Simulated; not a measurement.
# CO on a Ca(111) slab cut from the Fm-3m phase: a line through a two-coordinate scan, part 4 of 4

How does the energy of CO on a Ca(111) slab cut from the Fm-3m phase (8 atoms of substrate and one adsorbate in a 2 × 2 cell) vary with height of C9 above the plane of Ca5, at position of C9 along the long diagonal of the hexagonal surface cell, from above Ca5 = 6.01 Å?

DFT PBE, scalar-relativistic, plane waves, PAW. The steps go on from the part before.

**7. The run at (6.01 Å, 4.33 Å)**

input.yaml reads:

```yaml
crystal:
  lattice:
    - [7.8132359319, 0.0, 0.0]
    - [-3.9066179659, 6.7664608028, 0.0]
    - [0.0, 0.0, 21.1477493937]
  atoms:
    - { symbol: Ca, position: [0.3333333333, 0.1666666667, 0.1891454228] }
    - { symbol: Ca, position: [0.3333333333, 0.6666666667, 0.1891454228] }
    - { symbol: Ca, position: [0.8333333333, 0.1666666667, 0.1891454228] }
    - { symbol: Ca, position: [0.8333333333, 0.6666666667, 0.1891454228] }
    - { symbol: Ca, position: [0.1666666667, 0.3333333333, 0.3308980669] }
    - { symbol: Ca, position: [0.1666666667, 0.8333333333, 0.3308980669] }
    - { symbol: Ca, position: [0.6666666667, 0.3333333333, 0.3308980669] }
    - { symbol: Ca, position: [0.6666666667, 0.8333333333, 0.3308980669] }
    - { symbol: C, position: [0.6111111111, -0.1111111111, 0.5356479871] }
    - { symbol: O, position: [0.6111111111, -0.1111111111, 0.5900272961] }
basis:
  ecutwfc: 420
kpoints:
  mp_grid: { grid: [6, 6, 1] }
hamiltonian:
  xc: pbe
scf:
  occupations: { method: gaussian, width: 0.1 }
output:
  forces: true
  eigenvalues: true
efield:
  axis: 3
  dipole_correction: true
  ramp_width: 0.04
```

Launch:

```console
$ dft run input.yaml --threads 4 --pin off --max-ram 12288MiB --backend cpu --events-out ev --progress --plain --runs-dir out
```

The log of the run:

```text
Warning: RAYON_NUM_THREADS=4 ignored (pool sized by the plan → 4); use --threads N
Engine: dft, x86_64-unknown-linux-gnu
Pseudopotentials: kind: paw
Pseudopotential: Ca, paw, valence charge 10, recommended cutoff 420 eV (normal), Ca.paw
Pseudopotential: C, paw, valence charge 4, recommended cutoff 420 eV (normal), C.paw
Pseudopotential: O, paw, valence charge 6, recommended cutoff 420 eV (normal), O.paw
Functional definition: PBE
  parameter kappa = 0.804
  parameter beta = 0.06672455060314922
  exchange = pbe_x(kappa = kappa, mu = beta*pi^2/3)
  correlation = pbe_c(beta = beta)
Crystal: 10 atoms, lattice volume = 1118.038 Å³
Basis set: ecut = 420 eV, 21773 PW (Γ), exchange–correlation on 108×108×288 points (8 copies of the dense FFT grid, shifted against one another)
Bands: 55, of which v1, the nominal top of the filled ones, is band 45 counted from 1 (44 counted from 0)
Symmetry: 2 space group operations
Space group: Cm (ITA 8), of the structure as read, at distance tolerance 1.0e-4 Å
k-points: 13 of 36 (time reversal used)
Non-local potential: Ca, projectors of the file, l = 0: 3, l = 1: 2, l = 2: 2
Non-local potential: C, projectors of the file, l = 0: 2, l = 1: 2, l = 2: 1
Non-local potential: O, projectors of the file, l = 0: 2, l = 1: 2, l = 2: 1
PAW form: soft (Blöchl's): semilocal exchange-correlation on the pseudo side does not see the compensation charge
PAW one-centre angular grid: Ca, 110 points (default); XC on 64 Gauss nodes
PAW one-centre angular grid: C, 110 points (default); XC on 64 Gauss nodes
PAW one-centre angular grid: O, 110 points (default); XC on 64 Gauss nodes
Initial density: superposition of atomic densities (neutral atoms: chi_scale 0, normalization atom), corrected by the library's trained network
Initial wavefunctions: pseudopotential atomic-orbital guess
Functional: x = pbe(κ = 0.804, μ = 0.2195149727645171), c = pbe(β = 0.06672455060314922)
SCF iter   1: F=—  HF=-15348.579621 eV  |F-HF|=—  |Δ(HF+E_count)|=         —  Δρ=1.89e-3  dr2=1.98e-1  ethr=1.77e-3  p=-0.225 e·Å  D=-3.65e-2 V/Å  ΔV_dip=0.77 eV  dr2_dipole=9.48e-2  V_vac-E_F(+/−)=3.65/2.87 eV  ⟨swp⟩=16.2  Hψ=4914  notcnv=0
efield: sawtooth ramp at fractional position 0.8696 (placed from the atoms, in the widest stretch of the axis that holds none; the zero of the levels goes with the place), width 0.0400; the density the first Hamiltonian is built on has a dipole p = -0.225 e·Å; the dipole correction subtracts the counter field D = -3.65e-2 V/Å, which shifts the + side's vacuum level by +0.77 eV against the − side's; the planar-averaged density in the ramp window peaks in size at 5.5e-5 e/Å³
preconditioner: auto → LDOS  [metal: Δε(μ)=0.012 eV  Ē_g=2.346 eV  σ=0.100 eV  W_gap=0.07  n_scr=108 (ndim 8)  ℏωp=4.7 eV  f_vac=0.564  D(μ)=10.36/eV (n_scr^D=50)  β→1.0]
SCF iter   2: F=—  HF=-15348.554883 eV  |F-HF|=—  |Δ(HF+E_count)|=   2.47e-2  Δρ=2.02e-3  dr2=5.23e-2  ethr=2.20e-4  p=-0.026 e·Å  D=-4.26e-3 V/Å  ΔV_dip=0.09 eV  dr2_dipole=7.09e-3  V_vac-E_F(+/−)=2.92/2.83 eV  ⟨swp⟩=3.4  Hψ=1522  notcnv=0  defer=1
SCF iter   3: F=—  HF=-15348.549949 eV  |F-HF|=—  |Δ(HF+E_count)|=   4.93e-3  Δρ=1.29e-3  dr2=1.88e-2  ethr=5.81e-5  p=-0.048 e·Å  D=-7.78e-3 V/Å  ΔV_dip=0.16 eV  dr2_dipole=2.16e-3  V_vac-E_F(+/−)=2.97/2.81 eV  ⟨swp⟩=2.1  Hψ=1424  notcnv=0
SCF iter   4: F=—  HF=-15348.547125 eV  |F-HF|=—  |Δ(HF+E_count)|=   2.82e-3  Δρ=2.34e-4  dr2=1.79e-3  ethr=2.09e-5  p=-0.036 e·Å  D=-5.88e-3 V/Å  ΔV_dip=0.12 eV  dr2_dipole=3.99e-4  V_vac-E_F(+/−)=2.92/2.79 eV  ⟨swp⟩=2.0  Hψ=1124  notcnv=0
SCF iter   5: F=—  HF=-15348.547075 eV  |F-HF|=—  |Δ(HF+E_count)|=   5.07e-5  Δρ=1.01e-4  dr2=2.17e-4  ethr=1.99e-6  p=-0.031 e·Å  D=-5.05e-3 V/Å  ΔV_dip=0.11 eV  dr2_dipole=7.89e-6  V_vac-E_F(+/−)=2.89/2.78 eV  ⟨swp⟩=2.0  Hψ=887  notcnv=0
SCF iter   6: F=—  HF=-15348.547095 eV  |F-HF|=—  |Δ(HF+E_count)|=   2.04e-5  Δρ=2.46e-5  dr2=1.68e-5  ethr=2.41e-7  p=-0.030 e·Å  D=-4.85e-3 V/Å  ΔV_dip=0.10 eV  dr2_dipole=3.40e-6  V_vac-E_F(+/−)=2.88/2.77 eV  ⟨swp⟩=3.0  Hψ=1377  notcnv=0
SCF iter   7: F=—  HF=-15348.547569 eV  |F-HF|=—  |Δ(HF+E_count)|=   4.74e-4  Δρ=8.47e-6  dr2=5.07e-6  ethr=1.87e-8  p=-0.031 e·Å  D=-4.96e-3 V/Å  ΔV_dip=0.10 eV  dr2_dipole=5.26e-9  V_vac-E_F(+/−)=2.88/2.77 eV  ⟨swp⟩=2.8  Hψ=1313  notcnv=0
SCF iter   8: F=—  HF=-15348.547570 eV  |F-HF|=—  |Δ(HF+E_count)|=   5.41e-7  Δρ=3.13e-6  dr2=8.39e-7  ethr=5.64e-9  p=-0.031 e·Å  D=-5.01e-3 V/Å  ΔV_dip=0.11 eV  dr2_dipole=7.67e-8  V_vac-E_F(+/−)=2.88/2.77 eV  ⟨swp⟩=2.0  Hψ=814  notcnv=0
SCF iter   9: F=-15348.547570 eV  HF=-15348.547570 eV  |F-HF|=5.77e-8  |Δ(HF+E_count)|=   1.06e-7  Δρ=1.47e-6  dr2=7.09e-8  ethr=1.11e-10  p=-0.031 e·Å  D=-5.00e-3 V/Å  ΔV_dip=0.11 eV  dr2_dipole=3.02e-8  V_vac-E_F(+/−)=2.87/2.77 eV  ⟨swp⟩=12.4  Hψ=3339  notcnv=0
WARN: efield: at this solve's end the planar-averaged density reaches 4.69e-5 e/Å³ inside the ramp window [0.8223, 0.9569] (bound 1e-5 e/Å³); the window's nearer edge stands 4.91 Å from this solve's nearest atom along the axis. Its work functions, free energy, forces, stress, dipole, levels and responses can be off, and this figure does not tell by how much. A short vacuum, a low `basis.ecutwfc` or `basis.ecutrho_ratio` and negative occupations (`scf.occupations.method`) can put density there. See the manual's quickstart, § The vacuum guard
SCF 1 converged in 9 iterations: F = -15348.547570 eV  dr2 = 7.09e-8
SCF converged after 9 iterations
Free energy (F): -15348.547570 eV
Harris-Foulkes:  -15348.547570 eV  (|F-HF|=5.77e-8)
Internal energy: -15348.485800 eV  (E = F + TS)
E sigma→0 (E₀):  -15348.516685 eV
Entropy (-TS):   -0.061770 eV (-6.177 meV/atom)
Fermi energy:    -0.131895 eV
Dipole field:    D = -0.005103 V/Å  (p = -0.031533 e·Å, saw-weighted, corrected)
Work function:   Φ+ = 2.8753 eV   Φ− = 2.7670 eV
Levels:          The Fermi level and band energies are counted from a zero that moves with the ramp; work functions are not
Vacuum region:   at the solve's end the planar-averaged density reaches 4.69e-5 e/Å³ inside the ramp window [0.8223, 0.9569] (bound 1e-5 e/Å³)
--- Per-component energies (eV) ---
  E_band       = -1954.426552
  E_kinetic    = 2454.470143
  E_local      = -27308.462145  (includes V_loc(G=0)·N_el)
  E_nonlocal   = 587.598524
  E_hartree    = 12184.184736
  E_xc         = -1201.448966
  E_vxc        = -1498.333614  (∫ρ·V_xc dr)
  E_paw        = -7122.353040  (= ΣΔE_a)
  E_vpaw       = -557.177574  (= ΣTr[D̂ρ^β])
  E_aug_tail   = 0.002384  (compensation charges beyond the density's cutoff)
  E_efield     = 0.000080  (sawtooth field / dipole correction)
  E_vefield    = -0.925671  (∫n·V_field dr)
  E_ewald      = 5057.522484
  E_smearing   = -0.061770  (= −TS)
  E_closure    = 0.000000  (closes the sum)
  Σ components = -15348.547570   (vs F -15348.547570, Δ=0.00e0)
--- Forces (eV/Å), atoms counted from 1 ---
  atom   1  Ca     0.00342051    -0.00197483     0.01475746
  atom   2  Ca     0.00383526     0.00450315     0.01079429
  atom   3  Ca    -0.00198221    -0.00557301     0.01079429
  atom   4  Ca    -0.00487920     0.00281701     0.01462786
  atom   5  Ca    -0.00006111     0.00003528    -0.00862059
  atom   6  Ca    -0.00483910    -0.00456506    -0.00772812
  atom   7  Ca     0.00153391     0.00647332    -0.00772812
  atom   8  Ca    -0.00408008     0.00235563     0.03399924
  atom   9  C      0.01169524    -0.00675225     1.32619246
  atom  10  O     -0.00465980     0.00269033    -1.38714150
  max |Σ_I F_I| component: 5.27e-5 eV/Å
--- Band table (eV; the first three rows and the last of 13) ---
  k-point 0: bands = ["-42.5068", "-42.4974", "-42.4939", "-42.4936", "-42.4930", "-42.4886", "-42.4876", "-42.4869", "-26.2581", "-23.6041", "-23.5696", "-23.5680", "-23.5675", "-23.5477", "-23.5473", "-23.5469", "-23.5080", "-23.4906", "-23.4894", "-23.4894", "-23.4834", "-23.4833", "-23.4824", "-23.4368", "-23.4365", "-23.4355", "-23.4113", "-23.4112", "-23.4098", "-23.4062", "-23.4059", "-23.3901", "-23.3898", "-11.3834", "-8.9047", "-8.9039", "-6.4119", "-3.8264", "-2.3506", "-1.0032", "-1.0032", "-1.0006", "-0.8168", "-0.8163", "-0.8153", "-0.1460", "0.0632", "0.0718", "0.0749", "0.3075", "0.3088", "0.4503", "0.4874", "0.5008", "0.5021"]
  k-point 1: bands = ["-42.5061", "-42.4974", "-42.4945", "-42.4935", "-42.4928", "-42.4889", "-42.4877", "-42.4868", "-26.2581", "-23.6020", "-23.5722", "-23.5675", "-23.5672", "-23.5460", "-23.5452", "-23.5414", "-23.5090", "-23.4889", "-23.4884", "-23.4858", "-23.4804", "-23.4798", "-23.4775", "-23.4394", "-23.4388", "-23.4342", "-23.4153", "-23.4145", "-23.4122", "-23.4092", "-23.4082", "-23.3967", "-23.3913", "-11.3834", "-8.9048", "-8.9041", "-6.4115", "-3.7219", "-2.2482", "-1.5997", "-1.1912", "-1.1894", "-0.5587", "-0.5565", "-0.5053", "-0.1182", "-0.0249", "0.0337", "0.0459", "0.3240", "0.3426", "0.4844", "0.5175", "0.5198", "0.5412"]
  k-point 2: bands = ["-42.5043", "-42.4982", "-42.4951", "-42.4935", "-42.4924", "-42.4896", "-42.4877", "-42.4869", "-26.2581", "-23.5961", "-23.5789", "-23.5666", "-23.5663", "-23.5418", "-23.5409", "-23.5302", "-23.5125", "-23.4857", "-23.4856", "-23.4742", "-23.4733", "-23.4713", "-23.4627", "-23.4450", "-23.4441", "-23.4293", "-23.4290", "-23.4255", "-23.4243", "-23.4149", "-23.4138", "-23.4055", "-23.3949", "-11.3834", "-8.9049", "-8.9043", "-6.4107", "-3.4152", "-2.3013", "-1.9501", "-1.3535", "-1.3512", "-0.9257", "-0.2327", "-0.2204", "-0.0424", "0.0148", "0.0276", "0.1647", "0.3527", "0.4099", "0.4688", "0.5074", "0.5580", "0.6233"]
  k-point 12: bands = ["-42.5031", "-42.4986", "-42.4954", "-42.4939", "-42.4924", "-42.4898", "-42.4877", "-42.4869", "-26.2581", "-23.5902", "-23.5848", "-23.5671", "-23.5656", "-23.5396", "-23.5381", "-23.5216", "-23.5175", "-23.4836", "-23.4834", "-23.4695", "-23.4687", "-23.4541", "-23.4515", "-23.4454", "-23.4454", "-23.4416", "-23.4385", "-23.4327", "-23.4312", "-23.4239", "-23.4189", "-23.4026", "-23.3975", "-11.3834", "-8.9053", "-8.9040", "-6.4103", "-2.9327", "-2.9240", "-1.4993", "-1.4740", "-1.4095", "-1.4066", "-0.1313", "-0.1017", "0.0263", "0.1336", "0.1345", "0.1448", "0.3216", "0.3393", "0.4485", "0.4603", "0.6359", "0.7078"]
```

Wall time 11 s (4 threads of AMD EPYC 9B14 (Zen 4), shared host); peak memory 1.9 GiB.

This gives work function 2.88 eV (top face), 2.77 eV (bottom face); dipole along +c -0.032 e·Å per cell.

**8. The line in numbers**

This closing draws on all 4 parts.

```
height of C9 above the plane of Ca5 (Å)  step  energy (eV)  slope (eV per Å)  work function of the top face (eV)  dipole moment (e·Å)
                                   2.25     3         0.00             −0.67                                3.36               −0.187
                                   2.73     4        0.047              0.46                                3.27               −0.165
                                   3.13     5         0.23              0.39                                3.16               −0.133
                                   3.63     6         0.37              0.20                                3.02               −0.085
                                   4.33     7         0.45              0.06                                2.88               −0.032
```

Energies count from the lowest point of the line. Slopes come from the forces (and the stress, where the cell changes), not from differences of energies.

In words: The lowest point computed is at the end of the line, 2.25 Å, but the slope there points inward, so the minimum lies between it and the next point. The highest point computed, at 4.33 Å, lies 0.45 eV above the lowest. This is one cut through a surface in two coordinates; the map's lowest point lies off it. The host is rigid and the atom is kept to this plane, so wells and barriers of the map are not those of diffusion. The runs have no spin polarisation; an open-shell atom or a torn bond's fragment regains its moment more than about 2.3 Å from its partners, so points where that holds lie too high, by up to some tenths of an eV; an intact closed-shell molecule is not affected. Spin polarisation is off in the runs that give these values; a magnetic solution could lie lower.
